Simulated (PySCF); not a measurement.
# Si3NH9: core binding energies at several levels of theory, part 2 of 3

PySCF 2.14.0. Atoms count from 0. Earlier steps stand in the parts before.

### 8 X-ray photoelectron lines: TPSS, X2C

Job settings and geometry (Å):

```
{"job": {"kind": "xps", "xc": "TPSS"}, "charge": 0, "multiplicity": 1}
Si     0.236772     1.782750     0.611010
N     -0.020244     0.144909     0.027709
Si    -1.653576    -0.395964    -0.331915
Si     1.300414    -1.014875     0.070708
H     -0.751920     2.688340    -0.046220
H      0.059881     1.897509     2.093040
H      1.629356     2.201868     0.274336
H     -2.423357     0.743279    -0.913626
H     -1.583241    -1.524874    -1.305576
H     -2.379881    -0.874678     0.886630
H      1.439725    -1.675386     1.407151
H      1.043810    -2.074242    -0.949119
H      2.578373    -0.304051    -0.228606
```

Method: delta-SCF UKS TPSS, pcX-2 on the ionised atom, pcseg-1 elsewhere, spin-free X2C.

The program printed:

```text
ground state, core basis on atom 0 (Si), 155 functions
  cycle   1  E = -930.44891045  |g| = 5.06e-01
  cycle   2  E = -930.28275281  |g| = 9.65e-01
  cycle   3  E = -930.49748645  |g| = 1.21e-01
  cycle   4  E = -930.50151397  |g| = 2.50e-02
  cycle   5  E = -930.50171917  |g| = 2.86e-03
  cycle   6  E = -930.50172039  |g| = 5.40e-04
  cycle   7  E = -930.50172314  |g| = 9.58e-05
  E(ground) = -930.50257539 Eh
hole in Si 1s of atom 0
  cycle   1  E = -861.57999499  |g| = 4.40e+00
  cycle   2  E = -861.52241291  |g| = 2.27e+00
  cycle   3  E = -862.26983604  |g| = 8.01e-01
  cycle   4  E = -862.58392154  |g| = 3.84e-01
  cycle   5  E = -862.63256110  |g| = 2.37e-01
  cycle   6  E = -862.65966547  |g| = 2.46e-02
  cycle   7  E = -862.65991591  |g| = 6.60e-03
  cycle   8  E = -862.65994216  |g| = 8.32e-04
  cycle   9  E = -862.65994361  |g| = 3.21e-04
  E(ion) = -862.66070071 Eh   <S^2> = 0.7517   hole on atom = 1.000   binding energy = 1846.071 eV
hole in Si 2p of atom 0
  cycle   1  E = -926.24486028  |g| = 1.23e+00
  cycle   2  E = -926.09395309  |g| = 1.14e+00
  cycle   3  E = -926.52787285  |g| = 2.78e-01
  cycle   4  E = -926.55948916  |g| = 1.72e-01
  cycle   5  E = -926.57118683  |g| = 6.51e-02
  cycle   6  E = -926.57337821  |g| = 6.25e-03
  cycle   7  E = -926.57340266  |g| = 9.04e-04
  cycle   8  E = -926.57340332  |g| = 2.63e-04
  E(ion) = -926.57419048 Eh   <S^2> = 0.7520   hole on atom = 1.002   binding energy = 106.897 eV
  2p3/2 = 106.659 eV   2p1/2 = 107.281 eV
ground state, core basis on atom 1 (N), 144 functions
  cycle   1  E = -930.44818537  |g| = 5.52e-01
  cycle   2  E = -930.44731107  |g| = 7.24e-02
  cycle   3  E = -930.44268083  |g| = 1.63e-01
  cycle   4  E = -930.44846104  |g| = 3.38e-03
  cycle   5  E = -930.44846451  |g| = 5.00e-04
  cycle   6  E = -930.44846491  |g| = 1.34e-04
  E(ground) = -930.44971592 Eh
hole in N 1s of atom 1
  cycle   1  E = -914.87912038  |g| = 1.90e+00
  cycle   2  E = -913.71462165  |g| = 2.40e+00
  cycle   3  E = -915.53413569  |g| = 4.30e-01
  cycle   4  E = -915.59991546  |g| = 1.42e-01
  cycle   5  E = -915.60918250  |g| = 1.07e-02
  cycle   6  E = -915.60926271  |g| = 3.36e-03
  cycle   7  E = -915.60927129  |g| = 4.35e-04
  E(ion) = -915.61041731 Eh   <S^2> = 0.7597   hole on atom = 1.000   binding energy = 403.798 eV
```

Wall time 11 s (1 thread of Intel Xeon 6975P-C, shared host); peak memory 0.49 GiB.

The holes in one table. −ε is the ground-state orbital energy:

| hole | stands for | environment | ΔSCF (eV; 2p as the shell's mean) | −ε (eV) | ⟨S²⟩ | measured (eV) |
| --- | --- | --- | --- | --- | --- | --- |
| Si1s on Si0 | Si0, Si2, Si3 | silicon bonded to N, 3 H | 1846.07 | 1791.2 | 0.752 | – |
| Si2p on Si0 | Si0, Si2, Si3 | silicon bonded to N, 3 H | 106.87 | 95.1 | 0.752 | 107.47 |
| N1s on N1 | N1 | nitrogen bonded to 3 Si | 403.80 | 383.5 | 0.760 | 403.91 |

Measured: gas; Beach, A photoelectron spectroscopic study of bonding in inorganic and organometallic compounds, PhD thesis, LBL 1985.

Each hole run stands for the others of its class of like atoms.

With the spin-orbit splitting: Si0 2p3/2 106.66, 2p1/2 107.28 eV. The table gives each 2p level as the mean over the whole 2p shell (two parts 2p3/2, one part 2p1/2), which differs a little from the single hole in the log.

### 9 Core-electron binding energies: HF, X2C

Same as in step 8 but for these lines:

```diff
@@ -1,2 +1,2 @@
-{"job": {"kind": "xps", "xc": "TPSS"}, "charge": 0, "multiplicity": 1}
+{"job": {"kind": "xps", "xc": "HF"}, "charge": 0, "multiplicity": 1}
 Si     0.236772     1.782750     0.611010
```

With the program's defaults for keys left out, this is: delta-SCF UKS HF, pcX-2 on the ionised atom, pcseg-1 elsewhere, spin-free X2C.

The program printed:

```text
ground state, core basis on atom 0 (Si), 155 functions
  cycle   1  E = -928.17418917  |g| = 3.64e-01
  cycle   2  E = -928.22735555  |g| = 1.13e-01
  cycle   3  E = -928.23168796  |g| = 6.38e-02
  cycle   4  E = -928.23273544  |g| = 8.25e-03
  cycle   5  E = -928.23276250  |g| = 1.79e-03
  cycle   6  E = -928.23276420  |g| = 5.16e-04
  cycle   7  E = -928.23276440  |g| = 1.34e-04
  E(ground) = -928.23276440 Eh
hole in Si 1s of atom 0
  cycle   1  E = -859.27420100  |g| = 4.32e+00
  cycle   2  E = -860.22005848  |g| = 1.00e+00
  cycle   3  E = -860.31689260  |g| = 9.04e-02
  cycle   4  E = -860.31916531  |g| = 2.81e-02
  cycle   5  E = -860.31952828  |g| = 8.12e-03
  cycle   6  E = -860.31957641  |g| = 3.23e-03
  cycle   7  E = -860.31959334  |g| = 1.62e-03
  cycle   8  E = -860.31960074  |g| = 6.03e-04
  cycle   9  E = -860.31960185  |g| = 1.89e-04
  E(ion) = -860.31960185 Eh   <S^2> = 0.7546   hole on atom = 1.000   binding energy = 1848.011 eV
hole in Si 2p of atom 0
  cycle   1  E = -923.98873406  |g| = 1.20e+00
  cycle   2  E = -924.27566314  |g| = 3.94e-01
  cycle   3  E = -924.30442671  |g| = 3.35e-02
  cycle   4  E = -924.30497733  |g| = 1.54e-02
  cycle   5  E = -924.30514470  |g| = 7.16e-03
  cycle   6  E = -924.30520928  |g| = 3.84e-03
  cycle   7  E = -924.30524403  |g| = 1.51e-03
  cycle   8  E = -924.30525044  |g| = 4.30e-04
  E(ion) = -924.30525044 Eh   <S^2> = 0.7600   hole on atom = 1.002   binding energy = 106.873 eV
  2p3/2 = 106.683 eV   2p1/2 = 107.278 eV
ground state, core basis on atom 1 (N), 144 functions
  cycle   1  E = -928.17937904  |g| = 3.50e-02
  cycle   2  E = -928.17953074  |g| = 9.39e-03
  cycle   3  E = -928.17954649  |g| = 5.39e-03
  cycle   4  E = -928.17955267  |g| = 4.93e-04
  E(ground) = -928.17955267 Eh
hole in N 1s of atom 1
  cycle   1  E = -912.63235936  |g| = 1.86e+00
  cycle   2  E = -913.01303629  |g| = 1.11e+00
  cycle   3  E = -913.35258812  |g| = 1.18e-01
  cycle   4  E = -913.35742855  |g| = 2.07e-02
  cycle   5  E = -913.35793829  |g| = 1.04e-02
  cycle   6  E = -913.35812550  |g| = 2.87e-03
  cycle   7  E = -913.35813758  |g| = 4.66e-04
  E(ion) = -913.35813758 Eh   <S^2> = 0.7773   hole on atom = 1.000   binding energy = 403.311 eV
```

Wall time 8.1 s (1 thread of Intel Xeon 6975P-C, shared host); peak memory 0.56 GiB.

The holes in one table. −ε is the ground-state orbital energy:

| hole | stands for | environment | ΔSCF (eV; 2p as the shell's mean) | −ε (eV) | ⟨S²⟩ | measured (eV) |
| --- | --- | --- | --- | --- | --- | --- |
| Si1s on Si0 | Si0, Si2, Si3 | silicon bonded to N, 3 H | 1848.01 | 1876.5 | 0.755 | – |
| Si2p on Si0 | Si0, Si2, Si3 | silicon bonded to N, 3 H | 106.88 | 115.5 | 0.760 | 107.47 |
| N1s on N1 | N1 | nitrogen bonded to 3 Si | 403.31 | 423.1 | 0.777 | 403.91 |

Measured: gas; Beach, A photoelectron spectroscopic study of bonding in inorganic and organometallic compounds, PhD thesis, LBL 1985.

Each hole run stands for the others of its class of like atoms.

With the spin-orbit splitting: Si0 2p3/2 106.68, 2p1/2 107.28 eV. The table gives each 2p level as the mean over the whole 2p shell (two parts 2p3/2, one part 2p1/2), which differs a little from the single hole in the log.

### 10 X-ray photoelectron lines: CAM-B3LYP, X2C

Same as in step 9 but for these lines:

```diff
@@ -1,2 +1,2 @@
-{"job": {"kind": "xps", "xc": "HF"}, "charge": 0, "multiplicity": 1}
+{"job": {"kind": "xps", "xc": "CAM-B3LYP"}, "charge": 0, "multiplicity": 1}
 Si     0.236772     1.782750     0.611010
```

With the program's defaults for keys left out, this is: delta-SCF UKS CAM-B3LYP, pcX-2 on the ionised atom, pcseg-1 elsewhere, spin-free X2C.

The program printed:

```text
ground state, core basis on atom 0 (Si), 155 functions
  cycle   1  E = -930.35925643  |g| = 4.02e-01
  cycle   2  E = -930.34929995  |g| = 4.70e-01
  cycle   3  E = -930.39602083  |g| = 5.51e-02
  cycle   4  E = -930.39679988  |g| = 1.24e-02
  cycle   5  E = -930.39683892  |g| = 1.47e-03
  cycle   6  E = -930.39683863  |g| = 2.09e-04
  E(ground) = -930.39660729 Eh
hole in Si 1s of atom 0
  cycle   1  E = -861.47754395  |g| = 4.39e+00
  cycle   2  E = -862.13101287  |g| = 1.76e+00
  cycle   3  E = -862.51034672  |g| = 3.27e-01
  cycle   4  E = -862.54248140  |g| = 1.47e-01
  cycle   5  E = -862.55154956  |g| = 4.02e-02
  cycle   6  E = -862.55228077  |g| = 3.20e-03
  cycle   7  E = -862.55228682  |g| = 6.84e-04
  cycle   8  E = -862.55228692  |g| = 2.68e-04
  E(ion) = -862.55202361 Eh   <S^2> = 0.7517   hole on atom = 1.000   binding energy = 1846.145 eV
hole in Si 2p of atom 0
  cycle   1  E = -926.12560504  |g| = 1.23e+00
  cycle   2  E = -926.30017264  |g| = 7.75e-01
  cycle   3  E = -926.44848569  |g| = 8.30e-02
  cycle   4  E = -926.45032410  |g| = 5.79e-02
  cycle   5  E = -926.45172250  |g| = 1.43e-02
  cycle   6  E = -926.45181739  |g| = 1.15e-03
  cycle   7  E = -926.45181948  |g| = 4.64e-04
  E(ion) = -926.45156250 Eh   <S^2> = 0.7519   hole on atom = 1.002   binding energy = 107.350 eV
  2p3/2 = 107.124 eV   2p1/2 = 107.743 eV
ground state, core basis on atom 1 (N), 144 functions
  cycle   1  E = -930.34066797  |g| = 5.92e-02
  cycle   2  E = -930.34064709  |g| = 2.81e-02
  cycle   3  E = -930.34070612  |g| = 2.33e-02
  cycle   4  E = -930.34081014  |g| = 7.77e-04
  cycle   5  E = -930.34081518  |g| = 1.18e-04
  E(ground) = -930.34048439 Eh
hole in N 1s of atom 1
  cycle   1  E = -914.78100698  |g| = 1.89e+00
  cycle   2  E = -914.47845531  |g| = 1.87e+00
  cycle   3  E = -915.48551317  |g| = 2.46e-01
  cycle   4  E = -915.50538587  |g| = 3.34e-02
  cycle   5  E = -915.50578538  |g| = 3.48e-03
  cycle   6  E = -915.50579695  |g| = 1.49e-03
  cycle   7  E = -915.50580053  |g| = 4.72e-04
  E(ion) = -915.50544688 Eh   <S^2> = 0.7594   hole on atom = 1.000   binding energy = 403.682 eV
```

It took 19 s on 1 thread of Intel Xeon 6975P-C, shared host; peak memory 0.66 GiB.

The holes in one table. −ε is the ground-state orbital energy:

| hole | stands for | environment | ΔSCF (eV; 2p as the shell's mean) | −ε (eV) | ⟨S²⟩ | measured (eV) |
| --- | --- | --- | --- | --- | --- | --- |
| Si1s on Si0 | Si0, Si2, Si3 | silicon bonded to N, 3 H | 1846.15 | 1805.2 | 0.752 | – |
| Si2p on Si0 | Si0, Si2, Si3 | silicon bonded to N, 3 H | 107.33 | 101.2 | 0.752 | 107.47 |
| N1s on N1 | N1 | nitrogen bonded to 3 Si | 403.68 | 391.2 | 0.759 | 403.91 |

Measured: gas; Beach, A photoelectron spectroscopic study of bonding in inorganic and organometallic compounds, PhD thesis, LBL 1985.

Each hole run stands for the others of its class of like atoms.

With the spin-orbit splitting: Si0 2p3/2 107.12, 2p1/2 107.74 eV. The table gives each 2p level as the mean over the whole 2p shell (two parts 2p3/2, one part 2p1/2), which differs a little from the single hole in the log.

### 11 Core holes by ΔSCF: SCAN, X2C

Same as in step 10 but for these lines:

```diff
@@ -1,2 +1,2 @@
-{"job": {"kind": "xps", "xc": "CAM-B3LYP"}, "charge": 0, "multiplicity": 1}
+{"job": {"kind": "xps", "basis": "pcX-1"}, "charge": 0, "multiplicity": 1}
 Si     0.236772     1.782750     0.611010
```

Level: delta-SCF UKS SCAN, pcX-1 on the ionised atom, pcseg-1 elsewhere, spin-free X2C.

The program printed:

```text
ground state, core basis on atom 0 (Si), 135 functions
  cycle   1  E = -930.32116651  |g| = 5.02e-01
  cycle   2  E = -930.16804251  |g| = 9.29e-01
  cycle   3  E = -930.37370623  |g| = 9.09e-02
  cycle   4  E = -930.37620249  |g| = 2.13e-02
  cycle   5  E = -930.37634074  |g| = 3.30e-03
  cycle   6  E = -930.37634186  |g| = 1.01e-03
  cycle   7  E = -930.37634308  |g| = 2.58e-04
  E(ground) = -930.43235421 Eh
hole in Si 1s of atom 0
  cycle   1  E = -861.43346679  |g| = 4.35e+00
  cycle   2  E = -861.60963069  |g| = 2.07e+00
  cycle   3  E = -862.22180806  |g| = 6.62e-01
  cycle   4  E = -862.44687965  |g| = 2.74e-01
  cycle   5  E = -862.47497418  |g| = 1.55e-01
  cycle   6  E = -862.48678768  |g| = 2.51e-02
  cycle   7  E = -862.48706441  |g| = 5.42e-03
  cycle   8  E = -862.48708363  |g| = 1.52e-03
  cycle   9  E = -862.48708304  |g| = 2.29e-04
  E(ion) = -862.55139278 Eh   <S^2> = 0.7522   hole on atom = 1.000   binding energy = 1847.135 eV
hole in Si 2p of atom 0
  cycle   1  E = -926.09016824  |g| = 1.23e+00
  cycle   2  E = -926.01878699  |g| = 1.03e+00
  cycle   3  E = -926.38084826  |g| = 2.20e-01
  cycle   4  E = -926.40307217  |g| = 1.23e-01
  cycle   5  E = -926.40911758  |g| = 5.34e-02
  cycle   6  E = -926.41062808  |g| = 4.48e-03
  cycle   7  E = -926.41063991  |g| = 1.52e-03
  cycle   8  E = -926.41063987  |g| = 2.28e-04
  E(ion) = -926.47708548 Eh   <S^2> = 0.7514   hole on atom = 1.003   binding energy = 107.628 eV
  2p3/2 = 107.395 eV   2p1/2 = 108.016 eV
ground state, core basis on atom 1 (N), 123 functions
  cycle   1  E = -930.27896561  |g| = 4.65e-02
  cycle   2  E = -930.27851164  |g| = 6.46e-02
  cycle   3  E = -930.27937753  |g| = 1.53e-02
  cycle   4  E = -930.27943796  |g| = 3.38e-03
  cycle   5  E = -930.27943953  |g| = 5.09e-04
  cycle   6  E = -930.27943992  |g| = 5.84e-05
  E(ground) = -930.37492864 Eh
hole in N 1s of atom 1
  cycle   1  E = -914.70511564  |g| = 1.87e+00
  cycle   2  E = -913.76853429  |g| = 2.21e+00
  cycle   3  E = -915.35523797  |g| = 4.49e-01
  cycle   4  E = -915.42821777  |g| = 1.10e-01
  cycle   5  E = -915.43396020  |g| = 1.32e-02
  cycle   6  E = -915.43408840  |g| = 4.20e-03
  cycle   7  E = -915.43410147  |g| = 1.05e-03
  cycle   8  E = -915.43410384  |g| = 2.03e-04
  E(ion) = -915.52783611 Eh   <S^2> = 0.7665   hole on atom = 1.000   binding energy = 404.010 eV
```

Run time: 9.6 s. Hardware: 1 thread of Intel Xeon 6975P-C, shared host; peak memory 0.45 GiB.

Binding energies by hole, beside the orbital energy of the ground state; the difference holds orbital relaxation and, for a density functional, its self-interaction error:

| hole | stands for | environment | ΔSCF (eV; 2p as the shell's mean) | −ε (eV) | ⟨S²⟩ | measured (eV) |
| --- | --- | --- | --- | --- | --- | --- |
| Si1s on Si0 | Si0, Si2, Si3 | silicon bonded to N, 3 H | 1847.14 | 1793.8 | 0.752 | – |
| Si2p on Si0 | Si0, Si2, Si3 | silicon bonded to N, 3 H | 107.60 | 96.7 | 0.751 | 107.47 |
| N1s on N1 | N1 | nitrogen bonded to 3 Si | 404.01 | 385.6 | 0.767 | 403.91 |

Measured: gas; Beach, A photoelectron spectroscopic study of bonding in inorganic and organometallic compounds, PhD thesis, LBL 1985.

Each hole run stands for the others of its class of like atoms.

With the spin-orbit splitting: Si0 2p3/2 107.39, 2p1/2 108.02 eV. The table gives each 2p level as the mean over the whole 2p shell (two parts 2p3/2, one part 2p1/2), which differs a little from the single hole in the log.

### 12 Core-electron binding energies: SCAN, X2C

Same as in step 11 but for these lines:

```diff
@@ -1,2 +1,2 @@
-{"job": {"kind": "xps", "basis": "pcX-1"}, "charge": 0, "multiplicity": 1}
+{"job": {"kind": "xps", "basis": "cc-pCVTZ"}, "charge": 0, "multiplicity": 1}
 Si     0.236772     1.782750     0.611010
```

Method: delta-SCF UKS SCAN, cc-pCVTZ on the ionised atom, pcseg-1 elsewhere, spin-free X2C.

The program printed:

```text
ground state, core basis on atom 0 (Si), 154 functions
  cycle   1  E = -930.28104982  |g| = 5.08e-01
  cycle   2  E = -930.12129040  |g| = 9.46e-01
  cycle   3  E = -930.33455173  |g| = 9.56e-02
  cycle   4  E = -930.33723586  |g| = 2.13e-02
  cycle   5  E = -930.33737738  |g| = 3.15e-03
  cycle   6  E = -930.33738153  |g| = 1.10e-03
  cycle   7  E = -930.33737826  |g| = 2.59e-04
  E(ground) = -930.39363269 Eh
hole in Si 1s of atom 0
  cycle   1  E = -861.41792350  |g| = 4.10e+00
  cycle   2  E = -861.48539817  |g| = 2.12e+00
  cycle   3  E = -862.17171910  |g| = 6.81e-01
  cycle   4  E = -862.42638407  |g| = 2.81e-01
  cycle   5  E = -862.45339564  |g| = 1.68e-01
  cycle   6  E = -862.46745391  |g| = 2.43e-02
  cycle   7  E = -862.46768337  |g| = 6.47e-03
  cycle   8  E = -862.46770841  |g| = 1.21e-03
  cycle   9  E = -862.46770867  |g| = 3.67e-04
  E(ion) = -862.53227676 Eh   <S^2> = 0.7523   hole on atom = 1.000   binding energy = 1846.602 eV
hole in Si 2p of atom 0
  cycle   1  E = -926.05336565  |g| = 1.26e+00
  cycle   2  E = -925.94520172  |g| = 1.07e+00
  cycle   3  E = -926.33692626  |g| = 2.61e-01
  cycle   4  E = -926.36726247  |g| = 1.51e-01
  cycle   5  E = -926.37663138  |g| = 6.12e-02
  cycle   6  E = -926.37862996  |g| = 6.41e-03
  cycle   7  E = -926.37864561  |g| = 1.94e-03
  cycle   8  E = -926.37864847  |g| = 2.11e-04
  E(ion) = -926.44546946 Eh   <S^2> = 0.7518   hole on atom = 1.003   binding energy = 107.435 eV
  2p3/2 = 107.210 eV   2p1/2 = 107.827 eV
ground state, core basis on atom 1 (N), 142 functions
  cycle   1  E = -930.31228822  |g| = 2.34e-02
  cycle   2  E = -930.31228423  |g| = 2.08e-02
  cycle   3  E = -930.31237919  |g| = 1.32e-02
  cycle   4  E = -930.31241756  |g| = 1.67e-03
  cycle   5  E = -930.31241806  |g| = 2.99e-04
  E(ground) = -930.40771120 Eh
hole in N 1s of atom 1
  cycle   1  E = -914.73407110  |g| = 1.87e+00
  cycle   2  E = -913.77532734  |g| = 2.22e+00
  cycle   3  E = -915.38225060  |g| = 4.52e-01
  cycle   4  E = -915.45721208  |g| = 1.25e-01
  cycle   5  E = -915.46462646  |g| = 1.22e-02
  cycle   6  E = -915.46473250  |g| = 4.66e-03
  cycle   7  E = -915.46475392  |g| = 1.20e-03
  cycle   8  E = -915.46475567  |g| = 2.70e-04
  E(ion) = -915.55831674 Eh   <S^2> = 0.7674   hole on atom = 1.000   binding energy = 404.073 eV
```

It took 14 s on 1 thread of Intel Xeon 6975P-C, shared host; peak memory 0.47 GiB.

Binding energies by hole, beside the orbital energy of the ground state; the difference holds orbital relaxation and, for a density functional, its self-interaction error:

| hole | stands for | environment | ΔSCF (eV; 2p as the shell's mean) | −ε (eV) | ⟨S²⟩ | measured (eV) |
| --- | --- | --- | --- | --- | --- | --- |
| Si1s on Si0 | Si0, Si2, Si3 | silicon bonded to N, 3 H | 1846.60 | 1793.2 | 0.752 | – |
| Si2p on Si0 | Si0, Si2, Si3 | silicon bonded to N, 3 H | 107.42 | 96.6 | 0.752 | 107.47 |
| N1s on N1 | N1 | nitrogen bonded to 3 Si | 404.07 | 385.7 | 0.767 | 403.91 |

Measured: gas; Beach, A photoelectron spectroscopic study of bonding in inorganic and organometallic compounds, PhD thesis, LBL 1985.

Each hole run stands for the others of its class of like atoms.

With the spin-orbit splitting: Si0 2p3/2 107.21, 2p1/2 107.83 eV. The table gives each 2p level as the mean over the whole 2p shell (two parts 2p3/2, one part 2p1/2), which differs a little from the single hole in the log.

### 13 Core holes by ΔSCF: SCAN, X2C

Same as in step 12 but for these lines:

```diff
@@ -1,2 +1,2 @@
-{"job": {"kind": "xps", "basis": "cc-pCVTZ"}, "charge": 0, "multiplicity": 1}
+{"job": {"kind": "xps", "basis": "def2-TZVP"}, "charge": 0, "multiplicity": 1}
 Si     0.236772     1.782750     0.611010
```

Level: delta-SCF UKS SCAN, def2-TZVP on the ionised atom, pcseg-1 elsewhere, spin-free X2C.

The program printed:

```text
ground state, core basis on atom 0 (Si), 132 functions
  cycle   1  E = -930.26776126  |g| = 5.08e-01
  cycle   2  E = -930.10924779  |g| = 9.42e-01
  cycle   3  E = -930.32106104  |g| = 9.51e-02
  cycle   4  E = -930.32377253  |g| = 2.02e-02
  cycle   5  E = -930.32390716  |g| = 2.87e-03
  cycle   6  E = -930.32390421  |g| = 1.02e-03
  cycle   7  E = -930.32390551  |g| = 2.54e-04
  E(ground) = -930.38071345 Eh
hole in Si 1s of atom 0
  cycle   1  E = -861.36257779  |g| = 2.95e+00
  cycle   2  E = -861.40334532  |g| = 1.70e+00
  cycle   3  E = -862.05583256  |g| = 5.92e-01
  cycle   4  E = -862.27299323  |g| = 2.17e-01
  cycle   5  E = -862.28594301  |g| = 1.48e-01
  cycle   6  E = -862.29716569  |g| = 1.23e-02
  cycle   7  E = -862.29723538  |g| = 3.71e-03
  cycle   8  E = -862.29724482  |g| = 6.18e-04
  cycle   9  E = -862.29724506  |g| = 2.69e-04
  E(ion) = -862.36210482 Eh   <S^2> = 0.7520   hole on atom = 1.000   binding energy = 1850.881 eV
hole in Si 2p of atom 0
  cycle   1  E = -926.03789952  |g| = 1.18e+00
  cycle   2  E = -925.92839274  |g| = 9.86e-01
  cycle   3  E = -926.31066916  |g| = 2.68e-01
  cycle   4  E = -926.34670698  |g| = 1.32e-01
  cycle   5  E = -926.35387919  |g| = 5.16e-02
  cycle   6  E = -926.35530348  |g| = 5.78e-03
  cycle   7  E = -926.35532516  |g| = 9.43e-04
  cycle   8  E = -926.35532403  |g| = 2.30e-04
  E(ion) = -926.42369285 Eh   <S^2> = 0.7514   hole on atom = 1.003   binding energy = 107.676 eV
  2p3/2 = 107.451 eV   2p1/2 = 108.062 eV
ground state, core basis on atom 1 (N), 130 functions
  cycle   1  E = -930.31100676  |g| = 2.27e-02
  cycle   2  E = -930.31094305  |g| = 2.70e-02
  cycle   3  E = -930.31112464  |g| = 1.16e-02
  cycle   4  E = -930.31115570  |g| = 1.16e-03
  cycle   5  E = -930.31115332  |g| = 2.35e-04
  E(ground) = -930.40710655 Eh
hole in N 1s of atom 1
  cycle   1  E = -914.73225264  |g| = 1.82e+00
  cycle   2  E = -913.83207671  |g| = 2.02e+00
  cycle   3  E = -915.32488017  |g| = 5.29e-01
  cycle   4  E = -915.43791718  |g| = 1.14e-01
  cycle   5  E = -915.44441449  |g| = 1.11e-02
  cycle   6  E = -915.44449664  |g| = 3.92e-03
  cycle   7  E = -915.44451071  |g| = 8.78e-04
  cycle   8  E = -915.44451147  |g| = 3.08e-04
  E(ion) = -915.53848884 Eh   <S^2> = 0.7657   hole on atom = 1.000   binding energy = 404.596 eV
```

Run time: 11 s. Hardware: 1 thread of Intel Xeon 6975P-C, shared host; peak memory 0.47 GiB.

The holes in one table. −ε is the ground-state orbital energy:

| hole | stands for | environment | ΔSCF (eV; 2p as the shell's mean) | −ε (eV) | ⟨S²⟩ | measured (eV) |
| --- | --- | --- | --- | --- | --- | --- |
| Si1s on Si0 | Si0, Si2, Si3 | silicon bonded to N, 3 H | 1850.88 | 1794.8 | 0.752 | – |
| Si2p on Si0 | Si0, Si2, Si3 | silicon bonded to N, 3 H | 107.65 | 96.7 | 0.751 | 107.47 |
| N1s on N1 | N1 | nitrogen bonded to 3 Si | 404.60 | 385.8 | 0.766 | 403.91 |

Measured: gas; Beach, A photoelectron spectroscopic study of bonding in inorganic and organometallic compounds, PhD thesis, LBL 1985.

Each hole run stands for the others of its class of like atoms.

With the spin-orbit splitting: Si0 2p3/2 107.45, 2p1/2 108.06 eV. The table gives each 2p level as the mean over the whole 2p shell (two parts 2p3/2, one part 2p1/2), which differs a little from the single hole in the log.

(Part 2 of 3 ends here.)
